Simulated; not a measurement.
**NaBi(001) (P4/mmm bulk, slab 14 Å thick): what a tunnelling microscope would see**

Aim: relax NaBi(001) (P4/mmm bulk, slab 14 Å thick), then simulate its STM images at several biases.

Computed with an electronic-structure code (DFT PBEsol, scalar-relativistic, plane waves, PAW, unless a step's input says otherwise).

### Step 1. Starting point

It takes space group P4/mmm (No. 123, tetragonal). The conventional cell has a = 3.405 Å, b = 3.405 Å, c = 34.601 Å, α = 90.00°, β = 90.00°, γ = 90.00°. Na (site symmetry 4mm) is surrounded by 4 Na at 3.41 Å and 4 Bi at 3.42 Å. Bi (site symmetry 4mm) is surrounded by 4 Bi at 3.41 Å and 8 Na at 3.42 Å. Na (site symmetry 4mm) is surrounded by 4 Na at 3.41 Å and 8 Bi at 3.42 Å. Around Bi (site symmetry 4/mmm) lie 4 Bi at 3.41 Å and 8 Na at 3.42 Å.

As a file:

```cif
data_structure
_symmetry_space_group_name_H-M 'P 1'
_symmetry_Int_Tables_number 1
_cell_length_a 3.4052
_cell_length_b 3.4052
_cell_length_c 34.6014
_cell_angle_alpha 90.000
_cell_angle_beta 90.000
_cell_angle_gamma 90.000
_cell_volume 401.22
loop_
_atom_site_label
_atom_site_type_symbol
_atom_site_fract_x
_atom_site_fract_y
_atom_site_fract_z
_atom_site_occupancy
Na1 Na 0.50000 0.50000 0.28901 1
Bi1 Bi 0.00000 0.00000 0.35934 1
Na2 Na 0.50000 0.50000 0.42967 1
Bi2 Bi 0.00000 0.00000 0.50000 1
Na3 Na 0.50000 0.50000 0.57033 1
Bi3 Bi 0.00000 0.00000 0.64066 1
Na4 Na 0.50000 0.50000 0.71099 1
```

Slab cut from the bulk at the bulk's listed lattice constants, lower half held.

### Step 2. Relaxing the atoms

Input file input.yaml:

```yaml
crystal:
  lattice:
    - [3.40520362, 0.0, 0.0]
    - [0.0, 3.40520362, 0.0]
    - [0.0, 0.0, 34.6014158548]
  atoms:
    - { symbol: Na, position: [0.5, 0.5, 0.2890055147] }
    - { symbol: Bi, position: [0.0, 0.0, 0.3593370067] }
    - { symbol: Na, position: [0.5, 0.5, 0.4296685081] }
    - { symbol: Bi, position: [0.0, 0.0, 0.5] }
    - { symbol: Na, position: [0.5, 0.5, 0.5703314919] }
    - { symbol: Bi, position: [0.0, 0.0, 0.6406629933] }
    - { symbol: Na, position: [0.5, 0.5, 0.7109944853] }
basis:
  ecutwfc: 420.0
  fft_grid_basis: typed
kpoints:
  mp_grid: { grid: [8, 8, 1] }
hamiltonian:
  xc: pbesol
  pseudopotentials: { kind: paw }
scf:
  occupations: { method: gaussian, width: 0.1 }
output:
  forces: true
  eigenvalues: true
efield:
  axis: 3
  dipole_correction: true
  ramp_width: 0.04
relax:
  adjacent_minimum: "off"
  f_tol: 0.04
  max_steps: 40
  constraints: [{ sites: [0, 1, 2] }]
```

Command:

```sh
$ dft run input.yaml --threads 1 --pin off --max-ram 2211MiB --backend cpu --events-out ev --progress --plain --runs-dir out
```

The log of the run, cut to the lines that bear on the results:

```text
Warning: RAYON_NUM_THREADS=1 ignored (pool sized by the plan → 1); use --threads N
[...]
Pseudopotentials: kind: paw
Pseudopotential: Na, paw, valence charge 9, recommended cutoff 420 eV (normal), Na.paw
Pseudopotential: Bi, paw, valence charge 15, recommended cutoff 420 eV (normal), Bi.paw
Functional definition: PBEsol
[...]
Crystal: 7 atoms, lattice volume = 401.218 Å³
Basis set: ecut = 420 eV, 7855 PW (Γ), exchange–correlation on 48×48×480 points (8 copies of the dense FFT grid, shifted against one another)
Bands: 49, of which v1, the nominal top of the filled ones, is band 41 counted from 1 (40 counted from 0)
Symmetry: 8 space group operations
k-points: 15 of 64
[...]
SCF iter   1: F=—  HF=-42631.107053 eV  |F-HF|=—  |Δ(HF+E_count)|=         —  Δρ=3.53e-3  dr2=1.37e0  ethr=1.77e-3  p=0.000 e·Å  D=3.10e-14 V/Å  ΔV_dip=-0.00 eV  dr2_dipole=3.27e-7  V_vac-E_F(+/−)=3.40/3.40 eV  ⟨swp⟩=10.9  Hψ=3687  notcnv=0  defer=1
[...]
relax step   1: F+E_penalty+E_count = -42631.01368476 eV  Δ(F+E_penalty+E_count) = +0.000e0 eV  max|allowed force component| = 2.361e-1 eV/Å  Δτ_max = 0.0000 Å  (6 SCF iters, dr2 threshold 4.00e-5 eV, accepted)
[...]
relax step   3: F+E_penalty+E_count = -42631.04085687 eV  Δ(F+E_penalty+E_count) = -5.994e-3 eV  max|allowed force component| = 5.656e-2 eV/Å  Δτ_max = 0.1898 Å  (9 SCF iters, accepted)
[...]
relax step   4: F+E_penalty+E_count = -42631.04201829 eV  Δ(F+E_penalty+E_count) = -1.161e-3 eV  max|allowed force component| = 5.290e-3 eV/Å  Δτ_max = 0.0353 Å  (6 SCF iters, accepted)
SCF converged after 6 iterations
Free energy (F): -42631.042018 eV
[...]
E sigma→0 (E₀):  -42631.030975 eV
Entropy (-TS):   -0.022087 eV (-3.155 meV/atom)
Fermi energy:    1.998469 eV
Dipole field:    D = -0.000117 V/Å  (p = -0.000260 e·Å, saw-weighted, corrected)
Work function:   Φ+ = 2.9759 eV   Φ− = 2.9719 eV
Levels:          The Fermi level and band energies are counted from a zero that moves with the ramp; work functions are not
[...]
--- Forces (eV/Å), atoms counted from 1 ---
  atom   1  Na     0.00000000     0.00000000     0.23811477
  atom   2  Bi     0.00000000     0.00000000    -0.23336005
  atom   3  Na     0.00000000     0.00000000    -0.00806580
  atom   4  Bi    -0.00000000     0.00000000    -0.00031489
  atom   5  Na     0.00000000     0.00000000    -0.00040087
  atom   6  Bi     0.00000000     0.00000000    -0.00126486
  atom   7  Na     0.00000000     0.00000000     0.00528952
[...]
--- Band table (eV; the first three rows and the last of 15) ---
[...]
--- Relaxed structure (4 steps of the walk, 4 accepted, 0 SCFs on fresh bases) ---
  F+E_penalty+E_count = -42631.04201829 eV   max|allowed force component| = 5.290e-3 eV/Å
  atoms:
    - { symbol: Na, position: [0.5, 0.5, 0.2890055147] }
    - { symbol: Bi, position: [0.0, 0.0, 0.3593370067] }
    - { symbol: Na, position: [0.5, 0.5, 0.4296685081] }
    - { symbol: Bi, position: [-1.4139609251819396e-35, 0.0, 0.49904364462106365] }
    - { symbol: Na, position: [0.5, 0.5, 0.568680336876718] }
    - { symbol: Bi, position: [-2.827921850363879e-35, 0.0, 0.6384948066199356] }
    - { symbol: Na, position: [0.5, 0.5, 0.7026893586752698] }
```

Wall time 2.2 min (1 thread of Arm Neoverse V1, shared host); peak memory 0.59 GiB.

The steps of the relaxation:

| step | energy from step 1 (eV/cell) | largest force component (eV/Å) |
| --- | --- | --- |
| 1 | 0.0000 | 0.2361 |
| 2 | -0.0212 | 0.1313 |
| 3 | -0.0272 | 0.0566 |
| 4 | -0.0283 | 0.0053 |

Step 1 is the start.

A dipole layer in the vacuum cancels the field that periodic copies would set up if the slab's two faces differ.

Atoms 1, 2, 3, counted from 1, stay fixed.

Read from this run: work function 2.98 eV.

(Part 1 of 2 ends here.)
